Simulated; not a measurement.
# GeH₂ (singlet): correlated methods under varied settings at scale of all distances = 1.000

Aim: run GeH₂ (singlet) at one geometry under a spread of methods and options, and see what each costs and gives.

Computed with an electronic-structure code, Gaussian basis. Level: the settings change from run to run.

17 further runs of the same task are left out: 3 for a mislabelled method, 11 that didn't finish, 3 set aside as unsound or not needed.

## 1. What is computed

The geometry derives from a PBE0/def2-TZVP stationary point (not a proven minimum). All distances are scaled together. No spin-orbit coupling is included. The filled d shell of Ge may be among the frozen orbitals whatever the setting's name suggests; the logs give the count.

3 atoms, charge 0, spin multiplicity 1.

Atoms are counted from 1 here; the program's logs count them from 0.

Bond lengths: Ge1–H2 1.594 Å, Ge1–H3 1.594 Å. Angles: H2–Ge1–H3 90.6°.

## 2. MRCISD+Q(4,3)/STO-3G

Contents of in.yaml:

```yaml
crystal:
  periodic: [false, false, false]
  atoms:
    - {symbol: Ge, position_ang: [0.000000, -0.030265, 0.000000]}
    - {symbol: H, position_ang: [0.000000, 1.090584, -1.133489]}
    - {symbol: H, position_ang: [0.000000, 1.090579, 1.133493]}
basis:
  gaussian: {orbitals: STO-3G}
correlation: {method: fic_mrcisd_q, electrons: valence, active_space: {window: {electrons: 4, orbitals: 3}}}
```

Run with:

```sh
$ dft run in.yaml --threads 1 --pin off --events-out ev --progress --plain --max-ram 2393MiB
```

What it wrote:

```text
Functional definition: HF
  name "HF"
  cite "Fock, Z. Phys. 61, 126 (1930) doi:10.1007/BF01340294"
  parent pbe
  exchange = exact_x
  correlation = 0
201 factors; integrals over basis functions are off by at most 7.0e-6 eV
mean field evaluation 1: about -55859.9284 eV, gradient 5.1e0 eV
mean field evaluation 2: about -55859.9276 eV, gradient 5.1e0 eV
mean field evaluation 4: about -55860.1055 eV, gradient 3.4e-1 eV
mean field evaluation 8: about -55860.1063 eV, gradient 1.4e-6 eV
mean field -55860.10628010 eV, -2052.8210424536 hartree, gradient 3.4e-6 eV, S^2 0.000000; 0 other end points of the search recorded, 0 dependent functions left out; unrestricted orbitals would lower it
reference -55860.10628010 eV, -2052.8210424536 hartree; 17, 17 occupied and 3, 3 virtual orbitals, 201 factors
state -55860.46453592 eV, -2052.8342081123 hartree
contracted CI cycle   1: correlation 0.00000000 eV, 0.0000000000 hartree, residual 5.83e0 eV
contracted CI cycle   2: correlation -1.03302150 eV, -0.0379628398 hartree, residual 9.99e-1 eV
contracted CI cycle   3: correlation -1.05854299 eV, -0.0389007375 hartree, residual 3.53e-1 eV
contracted CI cycle   4: correlation -1.06154169 eV, -0.0390109375 hartree, residual 1.08e-1 eV
contracted CI cycle   5: correlation -1.06185537 eV, -0.0390224651 hartree, residual 2.63e-2 eV
contracted CI cycle   6: correlation -1.06187124 eV, -0.0390230483 hartree, residual 7.00e-3 eV
contracted CI cycle   7: correlation -1.06187273 eV, -0.0390231030 hartree, residual 2.46e-3 eV
contracted CI cycle   8: correlation -1.06187292 eV, -0.0390231101 hartree, residual 1.09e-3 eV
state -55860.46453592 eV, -2052.8342081123 hartree; corrected -55861.56370708 eV, -2052.8746019073 hartree
Total energy: -55861.56370708 eV, -2052.8746019073 hartree
```

Run time: 0.72 s. Hardware: 1 thread of Intel Xeon Platinum 8259CL at 2.50GHz, shared host.

From the report: 5 determinants; active occupations 2.00, 1.95, 0.05.

## 3. CCSD(T) on RHF/6-31G*

Edit in.yaml of step 2 so:

```diff
@@ -7,3 +7,4 @@
 basis:
-  gaussian: {orbitals: STO-3G}
-correlation: {method: fic_mrcisd_q, electrons: valence, active_space: {window: {electrons: 4, orbitals: 3}}}
+  gaussian: {orbitals: "6-31G*"}
+magnetization: {spin_polarized: false}
+correlation: {method: ccsd_t, electrons: outside_noble_gas}
```

Launched as before.

What it wrote, cut to the lines that bear on the results:

```text
Functional definition: HF
  name "HF"
  cite "Fock, Z. Phys. 61, 126 (1930) doi:10.1007/BF01340294"
  parent pbe
[...]
374 factors; integrals over basis functions are off by at most 4.4e-4 eV
[...]
mean field -56495.87809193 eV, -2076.1852255969 hartree, gradient 1.3e-6 eV, S^2 0.000000; 0 other end points of the search recorded, 0 dependent functions left out; unrestricted orbitals would lower it
14 core orbitals not correlated: weight in the atoms' cores, before any rotation towards them, 1.000 or more for the frozen orbitals, at most 0.000 for the correlated occupied ones
reference -56495.87809193 eV, -2076.1852255969 hartree; 3, 3 occupied and 22, 22 virtual orbitals, 374 factors
second order -1.86160466 eV of doubles, -0.00000000 eV of singles
cycle   1  -2.28996393 eV  change   -4.3e-1 eV  update   6.2e-2
[...]
cycle   9  -2.51811304 eV  change   -4.2e-6 eV  update   4.7e-6
perturbative correction -0.04794360 eV, -0.0017618950 hartree
Total energy: -56498.44414858 eV, -2076.2795264393 hartree
```

Run time: 0.69 s. Hardware: 1 thread of Intel Xeon Platinum 8259CL at 2.50GHz, shared host.

From the report: correlation -2.5661 eV; T1 0.015; largest double amplitude 0.09.

## 4. MRCISD+Q(10,5)/cc-pVDZ

Edit in.yaml of step 3 so:

```diff
@@ -7,4 +7,3 @@
 basis:
-  gaussian: {orbitals: "6-31G*"}
-magnetization: {spin_polarized: false}
-correlation: {method: ccsd_t, electrons: outside_noble_gas}
+  gaussian: {orbitals: cc-pVDZ}
+correlation: {method: fic_mrcisd_q, electrons: valence, active_space: {window: {electrons: 10, orbitals: 5}}}
```

Launched as before.

What it wrote, cut to the lines that bear on the results:

```text
Functional definition: HF
  name "HF"
  cite "Fock, Z. Phys. 61, 126 (1930) doi:10.1007/BF01340294"
  parent pbe
[...]
415 factors; integrals over basis functions are off by at most 1.1e-3 eV
[...]
mean field -56502.90867253 eV, -2076.4435946686 hartree, gradient 8.8e-7 eV, S^2 0.000000; 0 other end points of the search recorded, 0 dependent functions left out; unrestricted orbitals would lower it
reference -56502.90867253 eV, -2076.4435946686 hartree; 17, 17 occupied and 20, 20 virtual orbitals, 415 factors
state -56502.90867253 eV, -2076.4435946686 hartree
contracted CI cycle   1: correlation 0.00000000 eV, 0.0000000000 hartree, residual 1.38e1 eV
contracted CI cycle   2: correlation -3.09203404 eV, -0.1136301551 hartree, residual 3.51e0 eV
contracted CI cycle   3: correlation -3.26718652 eV, -0.1200668899 hartree, residual 1.16e0 eV
contracted CI cycle   4: correlation -3.29486501 eV, -0.1210840560 hartree, residual 3.63e-1 eV
contracted CI cycle   5: correlation -3.29820400 eV, -0.1212067614 hartree, residual 1.34e-1 eV
contracted CI cycle   6: correlation -3.29870495 eV, -0.1212251711 hartree, residual 5.69e-2 eV
contracted CI cycle   7: correlation -3.29878267 eV, -0.1212280271 hartree, residual 2.57e-2 eV
contracted CI cycle   8: correlation -3.29879484 eV, -0.1212284742 hartree, residual 9.16e-3 eV
contracted CI cycle   9: correlation -3.29879633 eV, -0.1212285292 hartree, residual 2.96e-3 eV
contracted CI cycle  10: correlation -3.29879649 eV, -0.1212285348 hartree, residual 8.59e-4 eV
state -56502.90867253 eV, -2076.4435946686 hartree; corrected -56506.47844773 eV, -2076.5747814874 hartree
WARN: 5 active orbitals are nearly empty or full. The corrections depend on them more than the energy does, and are more stable in an active space without them
Total energy: -56506.47844773 eV, -2076.5747814874 hartree
```

Run time: 1.8 s. Hardware: 1 thread of Intel Xeon Platinum 8259CL at 2.50GHz, shared host.

From the report: 1 determinant; active occupations 2.00, 2.00, 2.00, 2.00, 2.00. The report marks this result as in doubt.

## 5. BCCD(T)/def2-SVPD

Contents of in.yaml:

```yaml
crystal:
  periodic: [false, false, false]
  atoms:
    - {symbol: Ge, position_ang: [0.000000, -0.030265, 0.000000]}
    - {symbol: H, position_ang: [0.000000, 1.090584, -1.133489]}
    - {symbol: H, position_ang: [0.000000, 1.090579, 1.133493]}
basis:
  gaussian: {orbitals: def2-SVPD}
magnetization: {spin_polarized: false}
hamiltonian: {xc: {name: PBE}}
correlation: {method: bccd_t, electrons: all}
scf: {lower_state_search: off}
```

The command is unchanged.

What it wrote, cut to the lines that bear on the results:

```text
Functional definition: PBE
  name "PBE"
  cite "Perdew, Burke & Ernzerhof, Phys. Rev. Lett. 77, 3865 (1996) doi:10.1103/PhysRevLett.77.3865"
  parent pbe
[...]
527 factors; integrals over basis functions are off by at most 1.2e-3 eV
[...]
mean field -56533.28221025 eV, -2077.5598015916 hartree, gradient 5.7e-6 eV, S^2 0.000000; 0 other end points of the search recorded, 0 dependent functions left out
reference -56496.06736306 eV, -2076.1921811826 hartree; 17, 17 occupied and 37, 37 virtual orbitals, 527 factors
second order -7.61379516 eV of doubles, -0.48877634 eV of singles
cycle   1  -7.44277054 eV  change    6.3e-1 eV  update   8.5e-2
[...]
cycle   9  -7.90753996 eV  change   -1.0e-5 eV  update   1.5e-5
perturbative correction -0.26276985 eV, -0.0096566139 hartree
Total energy: -56504.23767287 eV, -2076.4924345301 hartree
Checks for a lower state left out: stability, starts, cluster_reference, orbital_swaps, neighbouring_geometries, increment
```

Run time: 2.5 s. Hardware: 1 thread of Intel Xeon Platinum 8259CL at 2.50GHz, shared host.

From the report: correlation -8.1703 eV; largest double amplitude 0.09.

## 6. BCCD(T) on RHF/cc-pVTZ

Edit in.yaml of step 5 so:

```diff
@@ -7,6 +7,4 @@
 basis:
-  gaussian: {orbitals: def2-SVPD}
+  gaussian: {orbitals: cc-pVTZ}
 magnetization: {spin_polarized: false}
-hamiltonian: {xc: {name: PBE}}
-correlation: {method: bccd_t, electrons: all}
-scf: {lower_state_search: off}
+correlation: {method: bccd_t, electrons: outside_noble_gas}
```

Same command.

What it wrote, cut to the lines that bear on the results:

```text
Functional definition: HF
  name "HF"
  cite "Fock, Z. Phys. 61, 126 (1930) doi:10.1007/BF01340294"
  parent pbe
[...]
433 factors; integrals over basis functions are off by at most 5.4e-4 eV
[...]
mean field -56504.87117849 eV, -2076.5157154322 hartree, gradient 1.8e-6 eV, S^2 0.000000; 0 other end points of the search recorded, 0 dependent functions left out; unrestricted orbitals would lower it
14 core orbitals not correlated: weight in the atoms' cores, before any rotation towards them, 1.000 or more for the frozen orbitals, at most 0.000 for the correlated occupied ones
reference -56504.87117849 eV, -2076.5157154322 hartree; 3, 3 occupied and 54, 54 virtual orbitals, 433 factors
second order -2.81318748 eV of doubles, -0.00000000 eV of singles
cycle   1  -3.28476195 eV  change   -4.7e-1 eV  update   6.0e-2
[...]
cycle  10  -3.49395509 eV  change   -4.8e-6 eV  update   2.0e-6
perturbative correction -0.09074000 eV, -0.0033346335 hartree
Total energy: -56508.45587358 eV, -2076.6474505471 hartree
```

It took 1.6 s on 1 thread of Intel Xeon Platinum 8259CL at 2.50GHz, shared host.

From the report: correlation -3.5847 eV; largest double amplitude 0.09.

## 7. NEVPT4(SD)(4,2)/cc-pVDZ

Edit in.yaml of step 6 so:

```diff
@@ -7,4 +7,4 @@
 basis:
-  gaussian: {orbitals: cc-pVTZ}
-magnetization: {spin_polarized: false}
-correlation: {method: bccd_t, electrons: outside_noble_gas}
+  gaussian: {orbitals: cc-pVDZ}
+correlation: {method: fic_nevpt4_sd, electrons: outside_noble_gas, active_space: {window: {electrons: 4, orbitals: 2}}}
+scf: {lower_state_search: off}
```

The command is unchanged.

What it wrote, cut to the lines that bear on the results:

```text
Functional definition: HF
  name "HF"
  cite "Fock, Z. Phys. 61, 126 (1930) doi:10.1007/BF01340294"
  parent pbe
[...]
415 factors; integrals over basis functions are off by at most 1.1e-3 eV
[...]
mean field -56502.90867253 eV, -2076.4435946686 hartree, gradient 8.8e-7 eV, S^2 0.000000; 0 other end points of the search recorded, 0 dependent functions left out
reference -56502.90867253 eV, -2076.4435946686 hartree; 17, 17 occupied and 20, 20 virtual orbitals, 415 factors
state -56502.90867253 eV, -2076.4435946686 hartree
state -56502.90867253 eV, -2076.4435946686 hartree; corrected -56505.81428038 eV, -2076.5503737874 hartree
WARN: 2 active orbitals are nearly empty or full. The corrections depend on them more than the energy does, and are more stable in an active space without them
Total energy: -56505.81428038 eV, -2076.5503737874 hartree
Checks for a lower state left out: stability, starts, cluster_reference, orbital_swaps, neighbouring_geometries, increment
```

Run time: 0.88 s. Hardware: 1 thread of Intel Xeon Platinum 8259CL at 2.50GHz, shared host.

From the report: 1 determinant; active occupations 2.00, 2.00. The report marks this result as in doubt.

## 8. CCSDT on UHF/def2-mTZVP

Contents of in.yaml:

```yaml
crystal:
  periodic: [false, false, false]
  atoms:
    - {symbol: Ge, position_ang: [0.000000, -0.030265, 0.000000]}
    - {symbol: H, position_ang: [0.000000, 1.090584, -1.133489]}
    - {symbol: H, position_ang: [0.000000, 1.090579, 1.133493]}
basis:
  gaussian: {orbitals: def2-mTZVP}
magnetization: {spin_polarized: true, initial_magnetization: 0}
correlation: {method: ccsdt, electrons: outside_noble_gas}
```

Launched as before.

What it wrote, cut to the lines that bear on the results:

```text
Functional definition: HF
  name "HF"
  cite "Fock, Z. Phys. 61, 126 (1930) doi:10.1007/BF01340294"
  parent pbe
[...]
635 factors; integrals over basis functions are off by at most 1.1e-7 eV
[...]
mean field -56503.64871438 eV, -2076.4707907047 hartree, gradient 3.1e-6 eV, S^2 0.199604; 6 other end points of the search recorded, 0 dependent functions left out
determinant -56503.64871438 eV, -2076.4707907047 hartree, with singles and doubles -56506.21593364 eV, -2076.5651342725 hartree
determinant -56502.00731578 eV, -2076.4104704187 hartree, with singles and doubles -56504.50866175 eV, -2076.5023931879 hartree
determinant -56503.62796738 eV, -2076.4700282667 hartree, with singles and doubles -56506.23401265 eV, -2076.5657986639 hartree
determinant -56503.64871438 eV, -2076.4707907047 hartree, with singles and doubles -56506.21714344 eV, -2076.5651787318 hartree
determinant -56503.62796738 eV, -2076.4700282667 hartree, with singles and doubles -56506.22183347 eV, -2076.5653510871 hartree
14 core orbitals not correlated: weight in the atoms' cores, before any rotation towards them, 0.999 or more for the frozen orbitals, at most 0.000 for the correlated occupied ones
reference -56503.62796738 eV, -2076.4700282667 hartree; 3, 3 occupied and 25, 25 virtual orbitals, 635 factors
second order -1.94417777 eV of doubles, -0.00000000 eV of singles
cycle   1  -2.36557859 eV  change   -4.2e-1 eV  update   6.4e-2
[...]
cycle  13  -2.66195520 eV  change    5.5e-7 eV  update   2.3e-7
Total energy: -56506.28992258 eV, -2076.5678533159 hartree
```

Run time: 4.2 s. Hardware: 1 thread of Intel Xeon Platinum 8259CL at 2.50GHz, shared host.

From the report: ⟨S²⟩ of the determinant 0.000 (pure singlet: 0.00); correlation -2.6620 eV; T1 0.015; largest double amplitude 0.10.

## 9. CCSD(T) on UHF/def2-SVPD

Edit in.yaml of step 8 so:

```diff
@@ -7,4 +7,5 @@
 basis:
-  gaussian: {orbitals: def2-mTZVP}
+  gaussian: {orbitals: def2-SVPD}
 magnetization: {spin_polarized: true, initial_magnetization: 0}
-correlation: {method: ccsdt, electrons: outside_noble_gas}
+correlation: {method: ccsd_t, electrons: valence}
+scf: {lower_state_search: off}
```

Same command.

What it wrote, cut to the lines that bear on the results:

```text
Functional definition: HF
  name "HF"
  cite "Fock, Z. Phys. 61, 126 (1930) doi:10.1007/BF01340294"
  parent pbe
[...]
527 factors; integrals over basis functions are off by at most 1.2e-3 eV
[...]
mean field -56496.61639671 eV, -2076.2123577969 hartree, gradient 1.1e-6 eV, S^2 0.000000; 0 other end points of the search recorded, 0 dependent functions left out
9 core orbitals not correlated: weight in the atoms' cores, before any rotation towards them, 1.000 or more for the frozen orbitals, at most 0.000 for the correlated occupied ones
reference -56496.61639671 eV, -2076.2123577969 hartree; 8, 8 occupied and 37, 37 virtual orbitals, 527 factors
second order -6.04147813 eV of doubles, -0.00000000 eV of singles
cycle   1  -6.11766593 eV  change   -7.6e-2 eV  update   7.2e-2
[...]
cycle   9  -6.45033599 eV  change    6.1e-6 eV  update   1.8e-5
perturbative correction -0.17274044 eV, -0.0063480941 hartree
Total energy: -56503.23947314 eV, -2076.4557513664 hartree
Checks for a lower state left out: stability, starts, cluster_reference, orbital_swaps, neighbouring_geometries, increment
```

It took 2.1 s on 1 thread of Intel Xeon Platinum 8259CL at 2.50GHz, shared host.

From the report: ⟨S²⟩ of the determinant 0.000 (pure singlet: 0.00); correlation -6.6231 eV; T1 0.011; largest double amplitude 0.09.

## 10. CCSDT(Q) on UHF/STO-3G

Edit in.yaml of step 9 so:

```diff
@@ -7,5 +7,4 @@
 basis:
-  gaussian: {orbitals: def2-SVPD}
+  gaussian: {orbitals: STO-3G}
 magnetization: {spin_polarized: true, initial_magnetization: 0}
-correlation: {method: ccsd_t, electrons: valence}
-scf: {lower_state_search: off}
+correlation: {method: ccsdt_q, electrons: all}
```

Same command.

What it wrote, cut to the lines that bear on the results:

```text
Functional definition: HF
  name "HF"
  cite "Fock, Z. Phys. 61, 126 (1930) doi:10.1007/BF01340294"
  parent pbe
[...]
227 factors; integrals over basis functions are off by at most 3.6e-8 eV
[...]
mean field -55860.13098474 eV, -2052.8219503324 hartree, gradient 1.5e-6 eV, S^2 0.193670; 6 other end points of the search recorded, 0 dependent functions left out
determinant -55860.13098474 eV, -2052.8219503324 hartree, with singles and doubles -55861.55044886 eV, -2052.8741146768 hartree
determinant -55858.06840089 eV, -2052.7461517739 hartree, with singles and doubles -55859.95000955 eV, -2052.8152996169 hartree
determinant -55860.10630465 eV, -2052.8210433559 hartree, with singles and doubles -55861.55949327 eV, -2052.8744470525 hartree
determinant -55860.13098474 eV, -2052.8219503324 hartree, with singles and doubles -55861.55908535 eV, -2052.8744320618 hartree
determinant -55860.10630465 eV, -2052.8210433559 hartree, with singles and doubles -55861.55929225 eV, -2052.8744396652 hartree
reference -55860.10630465 eV, -2052.8210433559 hartree; 17, 17 occupied and 3, 3 virtual orbitals, 227 factors
second order -0.93196909 eV of doubles, -0.00000000 eV of singles
cycle   1  -1.23749895 eV  change   -3.1e-1 eV  update   5.8e-2
[...]
cycle  12  -1.45955223 eV  change    2.2e-6 eV  update   3.4e-6
perturbative correction -0.00120047 eV, -0.0000441164 hartree
Total energy: -55861.56705735 eV, -2052.8747250273 hartree
```

It took 18 s on 1 thread of Intel Xeon Platinum 8259CL at 2.50GHz, shared host; peak memory 0.61 GiB.

From the report: ⟨S²⟩ of the determinant 0.000 (pure singlet: 0.00); correlation -1.4608 eV; T1 0.004; largest double amplitude 0.12.

## 11. All runs side by side

Where basis and cores are those of an earlier FCI/cc-pVDZ run (-56505.9750 eV), and the state is the same kind, the miss against it is given. † marks a result that the program doubts.

| level | correlated | functions | energy (eV) | from FCI (meV) | time |
| --- | --- | --- | --- | --- | --- |
| MRCISD+Q(4,3)/STO-3G | valence | 20 | -55861.5637 |  | 0.72 s |
| CCSD(T) on RHF/6-31G* | outside noble gas | 39 | -56498.4441 |  | 0.69 s |
| MRCISD+Q(10,5)/cc-pVDZ † | valence | 37 | -56506.4784 |  | 1.8 s |
| BCCD(T)/def2-SVPD (on PBE orbitals) | all | 54 | -56504.2377 |  | 2.5 s |
| BCCD(T) on RHF/cc-pVTZ | outside noble gas | 71 | -56508.4559 |  | 1.6 s |
| NEVPT4(SD)(4,2)/cc-pVDZ † | outside noble gas | 37 | -56505.8143 | 160.7 | 0.88 s |
| CCSDT on UHF/def2-mTZVP | outside noble gas | 42 | -56506.2899 |  | 4.2 s |
| CCSD(T) on UHF/def2-SVPD | valence | 54 | -56503.2395 |  | 2.1 s |
| CCSDT(Q) on UHF/STO-3G | all | 20 | -55861.5671 |  | 18 s |

## 12. What came out

```
quantity                          value
    runs                              9
quickest  CCSD(T) on RHF/6-31G*, 0.69 s
 slowest   CCSDT(Q) on UHF/STO-3G, 18 s
```

In words: Total energies in different bases, with other cores or another treatment of relativity can't be set against each other. CCSDT(Q) on UHF/STO-3G took 25 times as long as CCSD(T) on RHF/6-31G*; the jobs differ in more than the method.
